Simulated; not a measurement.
# InAs: a line through a two-coordinate scan

One line of a two-coordinate grid on InAs (Fm-3m, No. 225; 2 atoms in the cell): equal normal strain along x, y and z is varied, at amplitude of mode 4 (122 cm⁻¹) = −0.099 Å.

Program: an electronic-structure code. Level of theory: DFT PBEsol, scalar-relativistic, plane waves, PAW. These are calculated values, not measurements.

### Step 1. The structure to begin with

The structure is cubic, space group Fm-3m (No. 225). The conventional cell has a = 5.653 Å, b = 5.653 Å, c = 5.653 Å, α = 90.00°, β = 90.00°, γ = 90.00°. Around In (site symmetry m-3m) lie 6 As at 2.83 Å. As (site symmetry m-3m) is surrounded by 6 In at 2.83 Å.

Structure file:

```cif
data_structure
_symmetry_space_group_name_H-M 'P 1'
_symmetry_Int_Tables_number 1
_cell_length_a 3.9974
_cell_length_b 3.9974
_cell_length_c 3.9974
_cell_angle_alpha 60.000
_cell_angle_beta 60.000
_cell_angle_gamma 60.000
_cell_volume 45.17
loop_
_atom_site_label
_atom_site_type_symbol
_atom_site_fract_x
_atom_site_fract_y
_atom_site_fract_z
_atom_site_occupancy
In1 In 0.50000 0.50000 0.50000 1
As1 As 0.00000 0.00000 0.00000 1
```

It goes back to an entry of the Materials Project, which need not be the stable form.

It is the result of an earlier relaxation at this level (volume 22.58 Å³/atom; gap on the mesh: none (metal)).

### Step 2. Plan of the line

The energy is mapped over a normal mode and a strain (zone-centre modes of the cell shown) (x along [1 0 0], y along [0 1 0], z along [0 0 1] of the conventional cell).

- amplitude of mode 4 (122 cm⁻¹), largest displacement in the unstrained cell: 7 values from −0.297 to 0.297 Å
- equal normal strain along x, y and z: 7 values from −2.50 to 2.50 %

Nothing else is relaxed (the pattern is fixed in fractional coordinates). Energies count from the relaxed high-symmetry cell. Points are written as (first, second).

The modes come from a phonon run on the reference cell, made beforehand.

Displacement patterns for an amplitude of 1 (Å):

```csv
atom,x1,y1,z1
In1,-0.653,0.000,0.000
As2,1.000,0.000,0.000
```

### Step 3. Point (−0.099 Å, −2.50 %)

Contents of input.yaml:

```yaml
crystal:
  lattice:
    - [0.0, 2.7559134015, 2.7559134015]
    - [2.7559134015, 0.0, 2.7559134015]
    - [2.7559134015, 2.7559134015, 0.0]
  atoms:
    - { symbol: In, position: [0.4885727617, 0.5114272383, 0.5114272383] }
    - { symbol: As, position: [0.0175123427, -0.0175123427, -0.0175123427] }
basis:
  ecutwfc: 420
kpoints:
  mp_grid: { grid: [14, 14, 14] }
hamiltonian:
  xc: pbesol
  pseudopotentials: { kind: paw, paw: { folder: soft_1 } }
scf:
  occupations: { method: gaussian, width: 0.15 }
output:
  forces: true
  stress: true
  eigenvalues: true
  write_density: true
  write_potential: true
  elf: true
  volumetric_format: npy
```

Run with:

```
$ dft run input.yaml --threads 1 --pin off --max-ram 2048MiB --backend cpu --events-out ev --progress --plain --runs-dir out
```

Log, cut to the lines that bear on the results:

```text
Warning: <dir> the record states the generating functional pbe (its physics header spells it `PBE`), which answers neither for hamiltonian.xc's functional nor for the pbesol family's — results may be inconsistent (PPs are generated against a specific XC)
[...]
Warning: RAYON_NUM_THREADS=1 ignored (pool sized by the plan → 1); use --threads N
[...]
Pseudopotentials: kind: paw
Pseudopotential: In, paw, valence charge 13, recommended cutoff 420 eV (normal), <dir>
Pseudopotential: As, paw, valence charge 15, recommended cutoff 420 eV (normal), <dir>
Functional definition: PBEsol
[...]
Crystal: 2 atoms, lattice volume = 41.863 Å³
Basis set: ecut = 420 eV, 869 PW (Γ), exchange–correlation on 54×54×54 points (8 copies of the dense FFT grid, shifted against one another)
Bands: 18, of which v1, the nominal top of the filled ones, is band 14 counted from 1 (13 counted from 0)
Symmetry: 8 space group operations
Space group: I4mm (ITA 107), of the structure as read, at distance tolerance 3.5e-5 Å
k-points: 244 of 2744 (time reversal used)
[...]
SCF iter   1: F=—  HF=-10338.561971 eV  |F-HF|=—  |Δ(HF+E_count)|=         —  Δρ=2.58e-2  dr2=1.73e-1  ethr=3.10e-3  ⟨swp⟩=5.4  Hψ=22504  notcnv=0
[...]
SCF iter   8: F=-10338.514815 eV  HF=-10338.514815 eV  |F-HF|=1.36e-8  |Δ(HF+E_count)|=   8.59e-9  Δρ=5.50e-6  dr2=1.26e-8  ethr=3.57e-10  ⟨swp⟩=9.0  Hψ=32016  notcnv=0
[...]
SCF converged after 8 iterations
Free energy (F): -10338.514815 eV
[...]
E sigma→0 (E₀):  -10338.509000 eV
Entropy (-TS):   -0.011630 eV (-5.815 meV/atom)
Fermi energy:    11.439032 eV
[...]
--- Forces (eV/Å), atoms counted from 1 ---
  atom   1  In    -0.69606006    -0.00000000     0.00000000
  atom   2  As     0.69602810    -0.00000000     0.00000000
[...]
--- Stress (GPa, compression-positive) ---
       10.002672       0.000000       0.000000
       -0.000000       6.000158       0.000000
        0.000000       0.000000       6.000158
  P = ⅓ Tr σ = 7.3343 GPa (73.343 kbar)
--- Band table (eV; the first three rows and the last of 244) ---
  k-point 0: bands = ["-23.7438", "-23.7422", "-23.7328", "-23.7328", "-23.7326", "-2.9804", "-2.9538", "-2.9388", "-2.9388", "-2.9288", "-1.5969", "11.1933", "11.2445", "11.2445", "11.7316", "18.4863", "18.4863", "18.7540"]
[...]
```

Run time: 51 s. Hardware: 1 thread of Arm Neoverse N1, shared host; peak memory 0.45 GiB.

Axes a, b and c in the maps are those of this run's conventional cell (a, b, c = 3.897, 3.897, 5.512 Å).

Density in a lattice plane of the grid's cell (edges 3.90 and 5.51 Å, at 0.000 of the third edge), which holds In and As.

Ten even steps from ' ' (0.04 e/Å³) to '@' (42.56 e/Å³):
```
##==..                      ..==
::..                          ..
                                
                                
                                
                                
                                
..                              
::....                      ....
::::..                      ..::
....                          ..
                                
                                
                                
                                
                                
                                
                                
--::                          ::
@@**..                      ..**
```
Columns run along the first of these edges and rows up along the second, over one cell in 16 and 20 even steps from the bottom left corner. Atoms in the plane (fractional): In at (0.00, 0.51), As at (0.00, 0.98).

ELF in the same plane.

Values, 12 rows by 8 columns:
```
0.17 0.45 0.63 0.34 0.11 0.34 0.63 0.45
0.65 0.66 0.53 0.18 0.06 0.18 0.53 0.65
0.51 0.47 0.29 0.08 0.03 0.08 0.29 0.47
0.23 0.24 0.21 0.10 0.05 0.10 0.21 0.24
0.03 0.15 0.23 0.17 0.10 0.17 0.23 0.15
0.01 0.07 0.24 0.20 0.13 0.20 0.24 0.07
0.08 0.20 0.21 0.17 0.11 0.18 0.21 0.20
0.24 0.22 0.19 0.10 0.06 0.10 0.19 0.22
0.39 0.34 0.18 0.06 0.03 0.06 0.18 0.34
0.68 0.64 0.44 0.13 0.05 0.13 0.44 0.64
0.40 0.59 0.63 0.30 0.10 0.30 0.63 0.59
0.11 0.31 0.66 0.39 0.13 0.39 0.66 0.31
```
Columns run along the first of these edges and rows up along the second, over one cell in 8 and 12 even steps from the bottom left corner. Atoms in the plane (fractional): In at (0.00, 0.51), As at (0.00, 0.98).

Both are smooth fields of the valence electrons: close to the nuclei they are not physical.

Maxima of ELF outside the ion cores: 0.69 in the shell around As, 1.0 Å from As.

That is 0.114 eV from the zero.

### Step 4. Grid point (−0.099 Å, −1.67 %)

input.yaml: that of step 3 with these lines changed.

```diff
@@ -2,5 +2,5 @@
   lattice:
-    - [0.0, 2.7559134015, 2.7559134015]
-    - [2.7559134015, 0.0, 2.7559134015]
-    - [2.7559134015, 2.7559134015, 0.0]
+    - [0.0, 2.7793739976, 2.7793739976]
+    - [2.7793739976, 0.0, 2.7793739976]
+    - [2.7793739976, 2.7793739976, 0.0]
   atoms:
@@ -21,5 +21 @@
   eigenvalues: true
-  write_density: true
-  write_potential: true
-  elf: true
-  volumetric_format: npy
```

Run with:

```
$ dft run input.yaml --threads 1 --pin off --max-ram 2048MiB --backend cpu --events-out ev --progress --plain --runs-dir out
```

Log, cut to the lines that bear on the results:

```text
[...]
SCF converged after 8 iterations
Free energy (F): -10338.555563 eV
[...]
E sigma→0 (E₀):  -10338.549622 eV
Entropy (-TS):   -0.011883 eV (-5.942 meV/atom)
Fermi energy:    11.021556 eV
[...]
--- Forces (eV/Å), atoms counted from 1 ---
  atom   1  In    -0.61792208    -0.00000000     0.00000000
  atom   2  As     0.61788883    -0.00000000     0.00000000
[...]
--- Stress (GPa, compression-positive) ---
        7.293298       0.000000       0.000000
        0.000000       3.606251       0.000000
        0.000000       0.000000       3.606251
  P = ⅓ Tr σ = 4.8353 GPa (48.353 kbar)
--- Band table (eV; the first three rows and the last of 244) ---
  k-point 0: bands = ["-24.1419", "-24.1407", "-24.1321", "-24.1319", "-24.1319", "-3.3522", "-3.3278", "-3.3127", "-3.3127", "-3.3038", "-1.8148", "10.7904", "10.8433", "10.8433", "11.1110", "18.0186", "18.0186", "18.3129"]
[...]
```

Wall time 36 s (1 thread of Arm Neoverse N1, shared host); peak memory 0.46 GiB.

That is 0.073 eV from the zero.

### Step 5. The run at (−0.099 Å, −0.83 %)

input.yaml: that of step 4 with these lines changed.

```diff
@@ -2,5 +2,5 @@
   lattice:
-    - [0.0, 2.7793739976, 2.7793739976]
-    - [2.7793739976, 0.0, 2.7793739976]
-    - [2.7793739976, 2.7793739976, 0.0]
+    - [0.0, 2.8031172516, 2.8031172516]
+    - [2.8031172516, 0.0, 2.8031172516]
+    - [2.8031172516, 2.8031172516, 0.0]
   atoms:
@@ -21 +21,5 @@
   eigenvalues: true
+  write_density: true
+  write_potential: true
+  elf: true
+  volumetric_format: npy
```

Run with:

```
$ dft run input.yaml --threads 1 --pin off --max-ram 2048MiB --backend cpu --events-out ev --progress --plain --runs-dir out
```

Log, cut to the lines that bear on the results:

```text
[...]
SCF converged after 8 iterations
Free energy (F): -10338.581166 eV
[...]
E sigma→0 (E₀):  -10338.575092 eV
Entropy (-TS):   -0.012149 eV (-6.074 meV/atom)
Fermi energy:    10.613613 eV
[...]
--- Forces (eV/Å), atoms counted from 1 ---
  atom   1  In    -0.54393799    -0.00000000    -0.00000000
  atom   2  As     0.54390596    -0.00000000     0.00000000
[...]
--- Stress (GPa, compression-positive) ---
        4.869285       0.000000       0.000000
        0.000000       1.477850       0.000000
        0.000000       0.000000       1.477850
  P = ⅓ Tr σ = 2.6083 GPa (26.083 kbar)
--- Band table (eV; the first three rows and the last of 244) ---
  k-point 0: bands = ["-24.5329", "-24.5321", "-24.5243", "-24.5239", "-24.5239", "-3.7183", "-3.6959", "-3.6809", "-3.6809", "-3.6729", "-2.0293", "10.3948", "10.4507", "10.4507", "10.5073", "17.5575", "17.5575", "17.8808"]
[...]
```

Run time: 47 s. Hardware: 1 thread of Arm Neoverse N1, shared host; peak memory 0.46 GiB.

The maps below are laid out on this run's own conventional cell (a, b, c = 3.964, 3.964, 5.606 Å).

Density in a lattice plane of the grid's cell (edges 3.96 and 5.61 Å, at 0.000 of the third edge), which holds In and As.

Ten even steps from '0' (0.04 e/Å³) to '9' (42.47 e/Å³):
```
7410000000000014
2100000000000001
0000000000000000
0000000000000000
0000000000000000
0000000000000000
0000000000000000
1000000000000000
2110000000000011
2210000000000012
1100000000000001
0000000000000000
0000000000000000
0000000000000000
0000000000000000
0000000000000000
0000000000000000
0000000000000000
3200000000000002
9510000000000015
```
Columns run along the first of these edges and rows up along the second, over one cell in 16 and 20 even steps from the bottom left corner. Atoms in the plane (fractional): In at (0.00, 0.51), As at (0.00, 0.98).

ELF in the same plane.

Values, 12 rows by 8 columns:
```
0.17 0.46 0.63 0.33 0.11 0.33 0.63 0.46
0.66 0.66 0.53 0.18 0.06 0.18 0.53 0.66
0.51 0.47 0.28 0.08 0.03 0.08 0.28 0.47
0.23 0.24 0.21 0.10 0.05 0.10 0.21 0.24
0.03 0.16 0.23 0.16 0.10 0.16 0.23 0.16
0.01 0.07 0.24 0.19 0.13 0.19 0.24 0.07
0.09 0.20 0.21 0.17 0.11 0.17 0.21 0.20
0.24 0.22 0.19 0.10 0.06 0.10 0.20 0.22
0.38 0.33 0.17 0.05 0.03 0.05 0.17 0.33
0.68 0.64 0.43 0.12 0.05 0.12 0.43 0.64
0.41 0.60 0.63 0.29 0.10 0.29 0.64 0.60
0.12 0.33 0.66 0.38 0.13 0.38 0.66 0.33
```
Columns run along the first of these edges and rows up along the second, over one cell in 8 and 12 even steps from the bottom left corner. Atoms in the plane (fractional): In at (0.00, 0.51), As at (0.00, 0.98).

Both are smooth fields of the valence electrons: close to the nuclei they are not physical.

Outside the cores ELF peaks at 0.69 in the shell around As, 0.9 Å from As.

Energy on the map's scale: 0.047 eV.

### Step 6. Grid point (−0.099 Å, 0.00 %)

input.yaml: that of step 5 with these lines changed.

```diff
@@ -2,5 +2,5 @@
   lattice:
-    - [0.0, 2.8031172516, 2.8031172516]
-    - [2.8031172516, 0.0, 2.8031172516]
-    - [2.8031172516, 2.8031172516, 0.0]
+    - [0.0, 2.8265778477, 2.8265778477]
+    - [2.8265778477, 0.0, 2.8265778477]
+    - [2.8265778477, 2.8265778477, 0.0]
   atoms:
@@ -21,5 +21 @@
   eigenvalues: true
-  write_density: true
-  write_potential: true
-  elf: true
-  volumetric_format: npy
```

Run with:

```
$ dft run input.yaml --threads 1 --pin off --max-ram 2048MiB --backend cpu --events-out ev --progress --plain --runs-dir out
```

Log, cut to the lines that bear on the results:

```text
[...]
SCF converged after 8 iterations
Free energy (F): -10338.592378 eV
[...]
E sigma→0 (E₀):  -10338.586171 eV
Entropy (-TS):   -0.012414 eV (-6.207 meV/atom)
Fermi energy:    10.224853 eV
[...]
--- Forces (eV/Å), atoms counted from 1 ---
  atom   1  In    -0.47539387    -0.00000000     0.00000000
  atom   2  As     0.47536523    -0.00000000     0.00000000
[...]
--- Stress (GPa, compression-positive) ---
        2.739477       0.000000      -0.000000
        0.000000      -0.381894      -0.000000
        0.000000      -0.000000      -0.381894
  P = ⅓ Tr σ = 0.6586 GPa (6.586 kbar)
--- Band table (eV; the first three rows and the last of 244) ---
  k-point 0: bands = ["-24.9080", "-24.9077", "-24.9006", "-24.9000", "-24.9000", "-4.0704", "-4.0500", "-4.0351", "-4.0351", "-4.0280", "-2.2357", "9.9254", "10.0240", "10.0755", "10.0755", "17.1132", "17.1132", "17.4673"]
[...]
```

It took 37 s on 1 thread of Arm Neoverse N1, shared host; peak memory 0.47 GiB.

Energy on the map's scale: 0.036 eV.

### Step 7. The run at (−0.099 Å, 0.83 %)

input.yaml: that of step 6 with these lines changed.

```diff
@@ -2,5 +2,5 @@
   lattice:
-    - [0.0, 2.8265778477, 2.8265778477]
-    - [2.8265778477, 0.0, 2.8265778477]
-    - [2.8265778477, 2.8265778477, 0.0]
+    - [0.0, 2.8500384438, 2.8500384438]
+    - [2.8500384438, 0.0, 2.8500384438]
+    - [2.8500384438, 2.8500384438, 0.0]
   atoms:
```

Run with:

```
$ dft run input.yaml --threads 1 --pin off --max-ram 2048MiB --backend cpu --events-out ev --progress --plain --runs-dir out
```

Log, cut to the lines that bear on the results:

```text
Warning: <dir> the record states the generating functional pbe (its physics header spells it `PBE`), which answers neither for hamiltonian.xc's functional nor for the pbesol family's — results may be inconsistent (PPs are generated against a specific XC)
[...]
Warning: RAYON_NUM_THREADS=1 ignored (pool sized by the plan → 1); use --threads N
[...]
Pseudopotentials: kind: paw
Pseudopotential: In, paw, valence charge 13, recommended cutoff 420 eV (normal), <dir>
Pseudopotential: As, paw, valence charge 15, recommended cutoff 420 eV (normal), <dir>
Functional definition: PBEsol
[...]
Crystal: 2 atoms, lattice volume = 46.300 Å³
Basis set: ecut = 420 eV, 893 PW (Γ), exchange–correlation on 54×54×54 points (8 copies of the dense FFT grid, shifted against one another)
Bands: 18, of which v1, the nominal top of the filled ones, is band 14 counted from 1 (13 counted from 0)
Symmetry: 8 space group operations
Space group: I4mm (ITA 107), of the structure as read, at distance tolerance 3.6e-5 Å
k-points: 244 of 2744 (time reversal used)
[...]
SCF iter   1: F=—  HF=-10338.639613 eV  |F-HF|=—  |Δ(HF+E_count)|=         —  Δρ=2.34e-2  dr2=1.61e-1  ethr=3.10e-3  ⟨swp⟩=5.4  Hψ=22018  notcnv=0
[...]
SCF iter   8: F=-10338.590810 eV  HF=-10338.590810 eV  |F-HF|=1.07e-8  |Δ(HF+E_count)|=   6.98e-9  Δρ=5.51e-6  dr2=1.42e-8  ethr=3.57e-10  ⟨swp⟩=5.1  Hψ=19899  notcnv=0
[...]
SCF converged after 8 iterations
Free energy (F): -10338.590810 eV
[...]
E sigma→0 (E₀):  -10338.584443 eV
Entropy (-TS):   -0.012735 eV (-6.368 meV/atom)
Fermi energy:    9.849405 eV
[...]
--- Forces (eV/Å), atoms counted from 1 ---
  atom   1  In    -0.41121759    -0.00000000     0.00000000
  atom   2  As     0.41119310    -0.00000000     0.00000000
[...]
--- Stress (GPa, compression-positive) ---
        0.853779       0.000000       0.000000
        0.000000      -2.017765      -0.000000
        0.000000      -0.000000      -2.017765
  P = ⅓ Tr σ = -1.0606 GPa (-10.606 kbar)
--- Band table (eV; the first three rows and the last of 244) ---
  k-point 0: bands = ["-25.2724", "-25.2724", "-25.2660", "-25.2652", "-25.2652", "-4.4132", "-4.3945", "-4.3799", "-4.3799", "-4.3737", "-2.4369", "9.3718", "9.6579", "9.7123", "9.7123", "16.6793", "16.6793", "17.0669"]
[...]
```

Run time: 37 s. Hardware: 1 thread of Arm Neoverse N1, shared host; peak memory 0.47 GiB.

On the map this point reads 0.038 eV.

### Step 8. Point (−0.099 Å, 1.67 %)

input.yaml: that of step 7 with these lines changed.

```diff
@@ -2,5 +2,5 @@
   lattice:
-    - [0.0, 2.8500384438, 2.8500384438]
-    - [2.8500384438, 0.0, 2.8500384438]
-    - [2.8500384438, 2.8500384438, 0.0]
+    - [0.0, 2.8737816978, 2.8737816978]
+    - [2.8737816978, 0.0, 2.8737816978]
+    - [2.8737816978, 2.8737816978, 0.0]
   atoms:
```

Run with:

```
$ dft run input.yaml --threads 1 --pin off --max-ram 2048MiB --backend cpu --events-out ev --progress --plain --runs-dir out
```

Log, cut to the lines that bear on the results:

```text
Warning: <dir> the record states the generating functional pbe (its physics header spells it `PBE`), which answers neither for hamiltonian.xc's functional nor for the pbesol family's — results may be inconsistent (PPs are generated against a specific XC)
[...]
Warning: RAYON_NUM_THREADS=1 ignored (pool sized by the plan → 1); use --threads N
[...]
Pseudopotentials: kind: paw
Pseudopotential: In, paw, valence charge 13, recommended cutoff 420 eV (normal), <dir>
Pseudopotential: As, paw, valence charge 15, recommended cutoff 420 eV (normal), <dir>
Functional definition: PBEsol
[...]
Crystal: 2 atoms, lattice volume = 47.467 Å³
Basis set: ecut = 420 eV, 941 PW (Γ), exchange–correlation on 60×60×60 points (8 copies of the dense FFT grid, shifted against one another)
Bands: 18, of which v1, the nominal top of the filled ones, is band 14 counted from 1 (13 counted from 0)
Symmetry: 8 space group operations
Space group: I4mm (ITA 107), of the structure as read, at distance tolerance 3.6e-5 Å
k-points: 244 of 2744 (time reversal used)
[...]
SCF iter   1: F=—  HF=-10338.627074 eV  |F-HF|=—  |Δ(HF+E_count)|=         —  Δρ=2.29e-2  dr2=1.59e-1  ethr=3.10e-3  ⟨swp⟩=5.5  Hψ=21910  notcnv=0
[...]
SCF iter   8: F=-10338.577390 eV  HF=-10338.577390 eV  |F-HF|=1.12e-8  |Δ(HF+E_count)|=   1.76e-8  Δρ=5.59e-6  dr2=1.39e-8  ethr=3.57e-10  ⟨swp⟩=5.0  Hψ=19561  notcnv=0
[...]
SCF converged after 8 iterations
Free energy (F): -10338.577390 eV
[...]
E sigma→0 (E₀):  -10338.570834 eV
Entropy (-TS):   -0.013113 eV (-6.556 meV/atom)
Fermi energy:    9.482214 eV
[...]
--- Forces (eV/Å), atoms counted from 1 ---
  atom   1  In    -0.35052868    -0.00000000    -0.00000000
  atom   2  As     0.35050952    -0.00000000     0.00000000
[...]
--- Stress (GPa, compression-positive) ---
       -0.828020       0.000000      -0.000000
        0.000000      -3.465644       0.000000
        0.000000       0.000000      -3.465644
  P = ⅓ Tr σ = -2.5864 GPa (-25.864 kbar)
--- Band table (eV; the first three rows and the last of 244) ---
  k-point 0: bands = ["-25.6309", "-25.6306", "-25.6251", "-25.6241", "-25.6241", "-4.7507", "-4.7338", "-4.7195", "-4.7195", "-4.7140", "-2.6355", "8.8305", "9.3009", "9.3565", "9.3565", "16.2500", "16.2500", "16.6743"]
[...]
```

It took 38 s on 1 thread of Arm Neoverse N1, shared host; peak memory 0.48 GiB.

That is 0.051 eV from the zero.

(Part 1 of 2 ends here.)
